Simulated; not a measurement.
# AlBr+ (quartet): PBE, BLYP, r2SCAN, B97M-V, PBE0, B3LYP, wB97M-V, B2PLYP over vertical gaps between states, def2-QZVPP

How well do these functionals follow the top wave-function level for AlBr+ (quartet) over vertical gaps between states?

Method: def2-QZVPP, all electrons in the functionals, frozen cores in the correlation of double hybrids and RPA; program: unnamed code, Gaussian basis.

The runs, in order: PBE, BLYP, r2SCAN, B97M-V, PBE0, B3LYP, wB97M-V, B2PLYP, at charge 1, quartet; charge 1, doublet; charge 1, sextet.

6 further runs of the same task are left out: 6 set aside as unsound or not needed.

### Step 1. The system

The geometry is a PBE0/def2-TZVP stationary point (not a proven minimum). No spin-orbit coupling is included. The filled d shell of Br may be among the frozen orbitals whatever the setting's name suggests; the logs give the count.

2 atoms, charge 1, spin multiplicity 4.

Atoms are counted from 1 here; the program's logs count them from 0.

Bond lengths: Al1–Br2 2.527 Å.

No dispersion term is added; B97M-V, wB97M-V hold VV10 nonlocal correlation. B3LYP takes the VWN-RPA correlation.

The geometry shown and the zero of energy belong to the point charge 1, quartet. The yardstick, RCCSD(T), and other wave-function levels (R restricted, U unrestricted, valence and pair active spaces) come from earlier runs.

### Step 2. PBE, charge 1, quartet

The input, in.yaml:

```yaml
crystal:
  periodic: [false, false, false]
  atoms:
    - {symbol: Al, position_ang: [0.000000, 0.000000, 0.000000]}
    - {symbol: Br, position_ang: [0.000000, 0.000000, 2.526700]}
basis:
  gaussian: {orbitals: "def2-QZVPP.json"}
total_charge: 1
magnetization: {spin_polarized: true, initial_magnetization: 3}
hamiltonian: {xc: {name: PBE}}
output: {orbitals: {seedname: orbitals}}
```

Started as:

```
$ dft run in.yaml --threads 1 --pin off --events-out ev --progress --plain --max-ram 2393MiB
```

The log of the run:

```text
Functional definition: PBE
  name "PBE"
  cite "Perdew, Burke & Ernzerhof, Phys. Rev. Lett. 77, 3865 (1996) doi:10.1103/PhysRevLett.77.3865"
  parent pbe
  parameter kappa = 0.804
  parameter beta = 0.06672455060314922
  exchange = pbe_x(kappa = kappa, mu = beta*pi^2/3)
  correlation = pbe_c(beta = beta)
819 factors; their error is unknown
mean field evaluation 1: about -76616.5627 eV, gradient 1.8e1 eV
mean field evaluation 2: about -76613.1459 eV, gradient 3.2e1 eV
mean field evaluation 4: about -76618.6840 eV, gradient 3.1e0 eV
mean field evaluation 8: about -76618.7203 eV, gradient 1.2e-1 eV
mean field evaluation 16: about -76618.7204 eV, gradient 8.9e-5 eV
mean field evaluation 32: about -76616.4950 eV, gradient 8.6e0 eV
mean field evaluation 64: about -76616.4614 eV, gradient 8.7e0 eV
mean field -76618.72036040 eV, -2815.6860392109 hartree, gradient 7.8e-6 eV, S^2 3.753416; 6 other end points of the search recorded, 0 dependent functions left out
reference -76618.72040613 eV, -2815.6860408914 hartree; 25, 22 occupied and 134, 137 virtual orbitals, 819 factors
Total energy: -76618.72040613 eV, -2815.6860408914 hartree
```

Run time: 24 s. Hardware: 1 thread of Arm Neoverse N1, shared host; peak memory 0.33 GiB.

From the report: ⟨S²⟩ of the determinant 3.753 (pure quartet: 3.75).

### Step 3. PBE, charge 1, doublet

in.yaml: that of step 2 with these lines changed.

```diff
@@ -8,3 +8,3 @@
 total_charge: 1
-magnetization: {spin_polarized: true, initial_magnetization: 3}
+magnetization: {spin_polarized: true, initial_magnetization: 1}
 hamiltonian: {xc: {name: PBE}}
```

Same command.

The log of the run:

```text
Functional definition: PBE
  name "PBE"
  cite "Perdew, Burke & Ernzerhof, Phys. Rev. Lett. 77, 3865 (1996) doi:10.1103/PhysRevLett.77.3865"
  parent pbe
  parameter kappa = 0.804
  parameter beta = 0.06672455060314922
  exchange = pbe_x(kappa = kappa, mu = beta*pi^2/3)
  correlation = pbe_c(beta = beta)
819 factors; their error is unknown
mean field evaluation 1: about -76615.4731 eV, gradient 3.1e1 eV
mean field evaluation 2: about -76477.6549 eV, gradient 1.1e2 eV
mean field evaluation 4: about -76616.9645 eV, gradient 2.4e1 eV
mean field evaluation 8: about -76622.8817 eV, gradient 4.2e-1 eV
mean field evaluation 16: about -76622.8714 eV, gradient 2.7e-5 eV
mean field evaluation 32: about -76622.8446 eV, gradient 1.4e0 eV
mean field -76622.87140730 eV, -2815.8385873705 hartree, gradient 2.7e-5 eV, S^2 0.755103; 4 other end points of the search recorded, 0 dependent functions left out
reference -76622.87144242 eV, -2815.8385886611 hartree; 24, 23 occupied and 135, 136 virtual orbitals, 819 factors
Total energy: -76622.87144242 eV, -2815.8385886611 hartree
```

Run time: 15 s. Hardware: 1 thread of Arm Neoverse N1, shared host; peak memory 0.29 GiB.

From the report: ⟨S²⟩ of the determinant 0.755 (pure doublet: 0.75).

From charge 1, quartet: -4.151 eV.

### Step 4. PBE, charge 1, sextet

in.yaml: that of step 3 with these lines changed.

```diff
@@ -8,3 +8,3 @@
 total_charge: 1
-magnetization: {spin_polarized: true, initial_magnetization: 1}
+magnetization: {spin_polarized: true, initial_magnetization: 5}
 hamiltonian: {xc: {name: PBE}}
```

The command is unchanged.

The log of the run:

```text
Functional definition: PBE
  name "PBE"
  cite "Perdew, Burke & Ernzerhof, Phys. Rev. Lett. 77, 3865 (1996) doi:10.1103/PhysRevLett.77.3865"
  parent pbe
  parameter kappa = 0.804
  parameter beta = 0.06672455060314922
  exchange = pbe_x(kappa = kappa, mu = beta*pi^2/3)
  correlation = pbe_c(beta = beta)
819 factors; their error is unknown
mean field evaluation 1: about -76610.9848 eV, gradient 1.2e1 eV
mean field evaluation 2: about -76611.3206 eV, gradient 1.1e1 eV
mean field evaluation 4: about -76611.8961 eV, gradient 3.4e-1 eV
mean field evaluation 8: about -76611.8845 eV, gradient 1.0e-1 eV
mean field evaluation 16: about -76610.5837 eV, gradient 8.5e0 eV
mean field evaluation 32: about -76610.9226 eV, gradient 2.1e-2 eV
mean field -76611.88452054 eV, -2815.4348267292 hartree, gradient 2.8e-5 eV, S^2 8.752543; 5 other end points of the search recorded, 0 dependent functions left out
reference -76611.88456900 eV, -2815.4348285104 hartree; 26, 21 occupied and 133, 138 virtual orbitals, 819 factors
Total energy: -76611.88456900 eV, -2815.4348285104 hartree
```

Run time: 20 s. Hardware: 1 thread of Arm Neoverse N1, shared host; peak memory 0.32 GiB.

From the report: ⟨S²⟩ of the determinant 8.753 (pure sextet: 8.75).

From charge 1, quartet: +6.836 eV.

### Step 5. BLYP, charge 1, quartet

in.yaml: that of step 4 with these lines changed.

```diff
@@ -8,4 +8,3 @@
 total_charge: 1
-magnetization: {spin_polarized: true, initial_magnetization: 5}
-hamiltonian: {xc: {name: PBE}}
-output: {orbitals: {seedname: orbitals}}
+magnetization: {spin_polarized: true, initial_magnetization: 3}
+hamiltonian: {xc: {name: BLYP}}
```

Same command.

The log of the run, cut to the lines that bear on the results:

```text
Functional definition: BLYP
  name "BLYP"
  cite "Becke, Phys. Rev. A 38, 3098 (1988) doi:10.1103/PhysRevA.38.3098"
  cite "Lee, Yang & Parr, Phys. Rev. B 37, 785 (1988) doi:10.1103/PhysRevB.37.785"
[...]
819 factors; their error is unknown
[...]
mean field -76633.90590121 eV, -2816.2440975426 hartree, gradient 1.9e-6 eV, S^2 3.752804; 6 other end points of the search recorded, 0 dependent functions left out
reference -76633.90617691 eV, -2816.2441076742 hartree; 25, 22 occupied and 134, 137 virtual orbitals, 819 factors
Total energy: -76633.90617691 eV, -2816.2441076742 hartree
```

Run time: 25 s. Hardware: 1 thread of Arm Neoverse N1, shared host; peak memory 0.33 GiB.

From the report: ⟨S²⟩ of the determinant 3.753 (pure quartet: 3.75).

### Step 6. BLYP, charge 1, doublet

in.yaml: that of step 5 with these lines changed.

```diff
@@ -8,3 +8,3 @@
 total_charge: 1
-magnetization: {spin_polarized: true, initial_magnetization: 3}
+magnetization: {spin_polarized: true, initial_magnetization: 1}
 hamiltonian: {xc: {name: BLYP}}
```

Launched as before.

The log of the run:

```text
Functional definition: BLYP
  name "BLYP"
  cite "Becke, Phys. Rev. A 38, 3098 (1988) doi:10.1103/PhysRevA.38.3098"
  cite "Lee, Yang & Parr, Phys. Rev. B 37, 785 (1988) doi:10.1103/PhysRevB.37.785"
  parameter beta = 0.0042
  parameter a = 0.04918
  parameter b = 0.132
  parameter c = 0.2533
  parameter d = 0.349
  exchange = b88_x(beta = beta)
  correlation = lyp_c(a = a, b = b, c = c, d = d)
819 factors; their error is unknown
mean field evaluation 1: about -76630.5102 eV, gradient 3.2e1 eV
mean field evaluation 2: about -76487.8867 eV, gradient 1.1e2 eV
mean field evaluation 4: about -76632.3957 eV, gradient 2.4e1 eV
mean field evaluation 8: about -76638.2437 eV, gradient 4.5e-1 eV
mean field evaluation 16: about -76638.2334 eV, gradient 2.0e-5 eV
mean field evaluation 32: about -76638.2079 eV, gradient 1.3e0 eV
mean field -76638.23335835 eV, -2816.4031286591 hartree, gradient 2.2e-5 eV, S^2 0.753851; 4 other end points of the search recorded, 0 dependent functions left out
reference -76638.23361705 eV, -2816.4031381661 hartree; 24, 23 occupied and 135, 136 virtual orbitals, 819 factors
Total energy: -76638.23361705 eV, -2816.4031381661 hartree
```

Run time: 18 s. Hardware: 1 thread of Arm Neoverse N1, shared host; peak memory 0.29 GiB.

From the report: ⟨S²⟩ of the determinant 0.754 (pure doublet: 0.75).

From charge 1, quartet: -4.327 eV.

### Step 7. BLYP, charge 1, sextet

in.yaml: that of step 6 with these lines changed.

```diff
@@ -8,3 +8,3 @@
 total_charge: 1
-magnetization: {spin_polarized: true, initial_magnetization: 1}
+magnetization: {spin_polarized: true, initial_magnetization: 5}
 hamiltonian: {xc: {name: BLYP}}
```

The command is unchanged.

The log of the run:

```text
Functional definition: BLYP
  name "BLYP"
  cite "Becke, Phys. Rev. A 38, 3098 (1988) doi:10.1103/PhysRevA.38.3098"
  cite "Lee, Yang & Parr, Phys. Rev. B 37, 785 (1988) doi:10.1103/PhysRevB.37.785"
  parameter beta = 0.0042
  parameter a = 0.04918
  parameter b = 0.132
  parameter c = 0.2533
  parameter d = 0.349
  exchange = b88_x(beta = beta)
  correlation = lyp_c(a = a, b = b, c = c, d = d)
819 factors; their error is unknown
mean field evaluation 1: about -76625.8694 eV, gradient 1.2e1 eV
mean field evaluation 2: about -76626.1830 eV, gradient 1.2e1 eV
mean field evaluation 4: about -76626.7926 eV, gradient 3.6e-1 eV
mean field evaluation 8: about -76626.7808 eV, gradient 6.5e-3 eV
mean field evaluation 16: about -76625.5265 eV, gradient 8.1e0 eV
mean field evaluation 32: about -76625.8287 eV, gradient 6.4e-6 eV
mean field -76626.78077280 eV, -2815.9822539030 hartree, gradient 2.0e-5 eV, S^2 8.751828; 5 other end points of the search recorded, 0 dependent functions left out
reference -76626.78105179 eV, -2815.9822641555 hartree; 26, 21 occupied and 133, 138 virtual orbitals, 819 factors
Total energy: -76626.78105179 eV, -2815.9822641555 hartree
```

Wall time 21 s (1 thread of Arm Neoverse N1, shared host); peak memory 0.32 GiB.

From the report: ⟨S²⟩ of the determinant 8.752 (pure sextet: 8.75).

From charge 1, quartet: +7.125 eV.

### Step 8. r2SCAN, charge 1, quartet

in.yaml: that of step 7 with these lines changed.

```diff
@@ -8,3 +8,3 @@
 total_charge: 1
-magnetization: {spin_polarized: true, initial_magnetization: 5}
-hamiltonian: {xc: {name: BLYP}}
+magnetization: {spin_polarized: true, initial_magnetization: 3}
+hamiltonian: {xc: {name: r2SCAN}}
```

Same command.

The log of the run, cut to the lines that bear on the results:

```text
Functional definition: r2SCAN
  name "r2SCAN"
  cite "Furness, Kaplan, Ning, Perdew & Sun, J. Phys. Chem. Lett. 11, 8208 (2020) doi:10.1021/acs.jpclett.0c02405"
  cite "Furness, Kaplan, Ning, Perdew & Sun, J. Phys. Chem. Lett. 11, 9248 (2020) doi:10.1021/acs.jpclett.0c03077"
  parent r2scan
[...]
819 factors; their error is unknown
[...]
mean field -76631.77130797 eV, -2816.1656526876 hartree, gradient 4.3e-6 eV, S^2 3.756770; 7 other end points of the search recorded, 0 dependent functions left out
reference -76631.77132629 eV, -2816.1656533609 hartree; 25, 22 occupied and 134, 137 virtual orbitals, 819 factors
Total energy: -76631.77132629 eV, -2816.1656533609 hartree
```

It took 1.7 min on 1 thread of Arm Neoverse N1, shared host; peak memory 0.39 GiB.

From the report: ⟨S²⟩ of the determinant 3.757 (pure quartet: 3.75).

### Step 9. r2SCAN, charge 1, doublet

in.yaml: that of step 8 with these lines changed.

```diff
@@ -8,3 +8,3 @@
 total_charge: 1
-magnetization: {spin_polarized: true, initial_magnetization: 3}
+magnetization: {spin_polarized: true, initial_magnetization: 1}
 hamiltonian: {xc: {name: r2SCAN}}
```

Launched as before.

The log of the run, cut to the lines that bear on the results:

```text
Functional definition: r2SCAN
  name "r2SCAN"
  cite "Furness, Kaplan, Ning, Perdew & Sun, J. Phys. Chem. Lett. 11, 8208 (2020) doi:10.1021/acs.jpclett.0c02405"
  cite "Furness, Kaplan, Ning, Perdew & Sun, J. Phys. Chem. Lett. 11, 9248 (2020) doi:10.1021/acs.jpclett.0c03077"
  parent r2scan
[...]
819 factors; their error is unknown
[...]
mean field -76635.69222253 eV, -2816.3097436400 hartree, gradient 2.6e-5 eV, S^2 0.762956; 4 other end points of the search recorded, 0 dependent functions left out
reference -76635.69223539 eV, -2816.3097441126 hartree; 24, 23 occupied and 135, 136 virtual orbitals, 819 factors
Total energy: -76635.69223539 eV, -2816.3097441126 hartree
```

Wall time 38 s (1 thread of Arm Neoverse N1, shared host); peak memory 0.33 GiB.

From the report: ⟨S²⟩ of the determinant 0.763 (pure doublet: 0.75).

From charge 1, quartet: -3.921 eV.

### Step 10. r2SCAN, charge 1, sextet

in.yaml: that of step 9 with these lines changed.

```diff
@@ -8,3 +8,3 @@
 total_charge: 1
-magnetization: {spin_polarized: true, initial_magnetization: 1}
+magnetization: {spin_polarized: true, initial_magnetization: 5}
 hamiltonian: {xc: {name: r2SCAN}}
```

The command is unchanged.

The log of the run:

```text
Functional definition: r2SCAN
  name "r2SCAN"
  cite "Furness, Kaplan, Ning, Perdew & Sun, J. Phys. Chem. Lett. 11, 8208 (2020) doi:10.1021/acs.jpclett.0c02405"
  cite "Furness, Kaplan, Ning, Perdew & Sun, J. Phys. Chem. Lett. 11, 9248 (2020) doi:10.1021/acs.jpclett.0c03077"
  parent r2scan
  parameter k0 = 0.174
  parameter k1 = 0.065
  parameter a1 = 4.9479
  exchange = r2scan_x(k0 = k0, k1 = k1, a1 = a1)
  correlation = r2scan_c
819 factors; their error is unknown
mean field evaluation 1: about -76624.1428 eV, gradient 1.2e1 eV
mean field evaluation 2: about -76624.6609 eV, gradient 9.6e0 eV
mean field evaluation 4: about -76625.0040 eV, gradient 3.6e-1 eV
mean field evaluation 8: about -76624.9928 eV, gradient 1.7e-2 eV
mean field evaluation 16: about -76624.9928 eV, gradient 1.4e-5 eV
mean field -76624.99283188 eV, -2815.9165482860 hartree, gradient 1.4e-5 eV, S^2 8.755098; 1 other end points of the search recorded, 0 dependent functions left out
reference -76624.99285486 eV, -2815.9165491306 hartree; 26, 21 occupied and 133, 138 virtual orbitals, 819 factors
Total energy: -76624.99285486 eV, -2815.9165491306 hartree
```

It took 20 s on 1 thread of Arm Neoverse N1, shared host.

From the report: ⟨S²⟩ of the determinant 8.755 (pure sextet: 8.75).

From charge 1, quartet: +6.778 eV.

### Step 11. B97M-V, charge 1, quartet

in.yaml: that of step 10 with these lines changed.

```diff
@@ -8,3 +8,3 @@
 total_charge: 1
-magnetization: {spin_polarized: true, initial_magnetization: 5}
-hamiltonian: {xc: {name: r2SCAN}}
+magnetization: {spin_polarized: true, initial_magnetization: 3}
+hamiltonian: {xc: {name: B97M-V}}
```

The command is unchanged.

The log of the run, cut to the lines that bear on the results:

```text
Functional definition: B97M-V
  name "B97M-V"
  cite "Mardirossian & Head-Gordon, J. Chem. Phys. 142, 074111 (2015) doi:10.1063/1.4907719"
  cite "Becke, J. Chem. Phys. 107, 8554 (1997) doi:10.1063/1.475007"
  cite "Vydrov & Van Voorhis, J. Chem. Phys. 133, 244103 (2010) doi:10.1063/1.3521275"
  # Of w^i u^j: cxij and so on, Table III.
[...]
  gx(w, u) = cx00 + cx01*u + cx02*u^2 + (cx10 + cx11*u)*w
  gss(w, u) = css00 + css02*u^2 + css10*w + (css32*w^3 + css42*w^4)*u^2
  gos(w, u) = cos00 + cos01*u + cos03*u^3 + cos10*w + cos32*w^3*u^2
[...]
      + integral(e_c_pw_mod_opposite_spin*gos(b97_w_opposite, b97_u_opposite)) + vv10(b, c)
819 factors; their error is unknown
[...]
mean field -76618.36233556 eV, -2815.6728820407 hartree, gradient 6.5e-6 eV, S^2 3.754878; 9 other end points of the search recorded, 0 dependent functions left out
reference -76618.36240112 eV, -2815.6728844497 hartree; 25, 22 occupied and 134, 137 virtual orbitals, 819 factors
Total energy: -76618.36240112 eV, -2815.6728844497 hartree
```

Wall time 2.1 min (1 thread of Arm Neoverse N1, shared host); peak memory 0.44 GiB.

From the report: ⟨S²⟩ of the determinant 3.755 (pure quartet: 3.75).

### Step 12. B97M-V, charge 1, doublet

in.yaml: that of step 11 with these lines changed.

```diff
@@ -8,3 +8,3 @@
 total_charge: 1
-magnetization: {spin_polarized: true, initial_magnetization: 3}
+magnetization: {spin_polarized: true, initial_magnetization: 1}
 hamiltonian: {xc: {name: B97M-V}}
```

Same command.

The log of the run, cut to the lines that bear on the results:

```text
Functional definition: B97M-V
  name "B97M-V"
  cite "Mardirossian & Head-Gordon, J. Chem. Phys. 142, 074111 (2015) doi:10.1063/1.4907719"
  cite "Becke, J. Chem. Phys. 107, 8554 (1997) doi:10.1063/1.475007"
  cite "Vydrov & Van Voorhis, J. Chem. Phys. 133, 244103 (2010) doi:10.1063/1.3521275"
  # Of w^i u^j: cxij and so on, Table III.
[...]
  gx(w, u) = cx00 + cx01*u + cx02*u^2 + (cx10 + cx11*u)*w
  gss(w, u) = css00 + css02*u^2 + css10*w + (css32*w^3 + css42*w^4)*u^2
  gos(w, u) = cos00 + cos01*u + cos03*u^3 + cos10*w + cos32*w^3*u^2
[...]
      + integral(e_c_pw_mod_opposite_spin*gos(b97_w_opposite, b97_u_opposite)) + vv10(b, c)
819 factors; their error is unknown
[...]
mean field -76622.58090124 eV, -2815.8279114698 hartree, gradient 7.1e-6 eV, S^2 0.758523; 4 other end points of the search recorded, 0 dependent functions left out
reference -76622.58095259 eV, -2815.8279133571 hartree; 24, 23 occupied and 135, 136 virtual orbitals, 819 factors
Total energy: -76622.58095259 eV, -2815.8279133571 hartree
```

It took 54 s on 1 thread of Arm Neoverse N1, shared host; peak memory 0.39 GiB.

From the report: ⟨S²⟩ of the determinant 0.759 (pure doublet: 0.75).

From charge 1, quartet: -4.219 eV.

### Step 13. B97M-V, charge 1, sextet

in.yaml: that of step 12 with these lines changed.

```diff
@@ -8,3 +8,3 @@
 total_charge: 1
-magnetization: {spin_polarized: true, initial_magnetization: 1}
+magnetization: {spin_polarized: true, initial_magnetization: 5}
 hamiltonian: {xc: {name: B97M-V}}
```

Same command.

The log of the run, cut to the lines that bear on the results:

```text
Functional definition: B97M-V
  name "B97M-V"
  cite "Mardirossian & Head-Gordon, J. Chem. Phys. 142, 074111 (2015) doi:10.1063/1.4907719"
  cite "Becke, J. Chem. Phys. 107, 8554 (1997) doi:10.1063/1.475007"
  cite "Vydrov & Van Voorhis, J. Chem. Phys. 133, 244103 (2010) doi:10.1063/1.3521275"
  # Of w^i u^j: cxij and so on, Table III.
[...]
  gx(w, u) = cx00 + cx01*u + cx02*u^2 + (cx10 + cx11*u)*w
  gss(w, u) = css00 + css02*u^2 + css10*w + (css32*w^3 + css42*w^4)*u^2
  gos(w, u) = cos00 + cos01*u + cos03*u^3 + cos10*w + cos32*w^3*u^2
[...]
      + integral(e_c_pw_mod_opposite_spin*gos(b97_w_opposite, b97_u_opposite)) + vv10(b, c)
819 factors; their error is unknown
[...]
mean field -76611.42736295 eV, -2815.4180264980 hartree, gradient 2.7e-5 eV, S^2 8.754049; 5 other end points of the search recorded, 0 dependent functions left out
reference -76611.42742894 eV, -2815.4180289230 hartree; 26, 21 occupied and 133, 138 virtual orbitals, 819 factors
Total energy: -76611.42742894 eV, -2815.4180289230 hartree
```

It took 59 s on 1 thread of Arm Neoverse N1, shared host; peak memory 0.41 GiB.

From the report: ⟨S²⟩ of the determinant 8.754 (pure sextet: 8.75).

From charge 1, quartet: +6.935 eV.

### Step 14. PBE0, charge 1, quartet

in.yaml: that of step 13 with these lines changed.

```diff
@@ -8,3 +8,4 @@
 total_charge: 1
-magnetization: {spin_polarized: true, initial_magnetization: 5}
-hamiltonian: {xc: {name: B97M-V}}
+magnetization: {spin_polarized: true, initial_magnetization: 3}
+hamiltonian: {xc: {name: PBE0}}
+output: {orbitals: {seedname: orbitals}}
```

The command is unchanged.

The log of the run:

```text
Functional definition: PBE0
  name "PBE0"
  cite "Adamo & Barone, J. Chem. Phys. 110, 6158 (1999) doi:10.1063/1.478522"
  cite "Perdew, Burke & Ernzerhof, Phys. Rev. Lett. 77, 3865 (1996) doi:10.1103/PhysRevLett.77.3865"
  parent pbe
  parameter a = 0.25
  parameter kappa = 0.804
  parameter beta = 0.06672455060314922
  exchange = (1 - a)*pbe_x(kappa = kappa, mu = beta*pi^2/3) + a*exact_x
  correlation = pbe_c(beta = beta)
952 factors; their error is unknown
mean field evaluation 1: about -76619.9368 eV, gradient 1.5e1 eV
mean field evaluation 2: about -76620.3460 eV, gradient 1.7e1 eV
mean field evaluation 4: about -76621.3694 eV, gradient 6.8e-1 eV
mean field evaluation 8: about -76621.5581 eV, gradient 1.5e-2 eV
mean field evaluation 16: about -76621.5797 eV, gradient 4.1e-1 eV
mean field evaluation 32: about -76619.9368 eV, gradient 1.5e1 eV
mean field -76621.69065378 eV, -2815.7951954792 hartree, gradient 2.1e-6 eV, S^2 3.754979; 4 other end points of the search recorded, 0 dependent functions left out
reference -76621.69068808 eV, -2815.7951967395 hartree; 25, 22 occupied and 134, 137 virtual orbitals, 952 factors
Total energy: -76621.69068808 eV, -2815.7951967395 hartree
```

It took 44 s on 1 thread of Arm Neoverse N1, shared host; peak memory 0.51 GiB.

From the report: ⟨S²⟩ of the determinant 3.755 (pure quartet: 3.75).

[end of part 1 of 2]
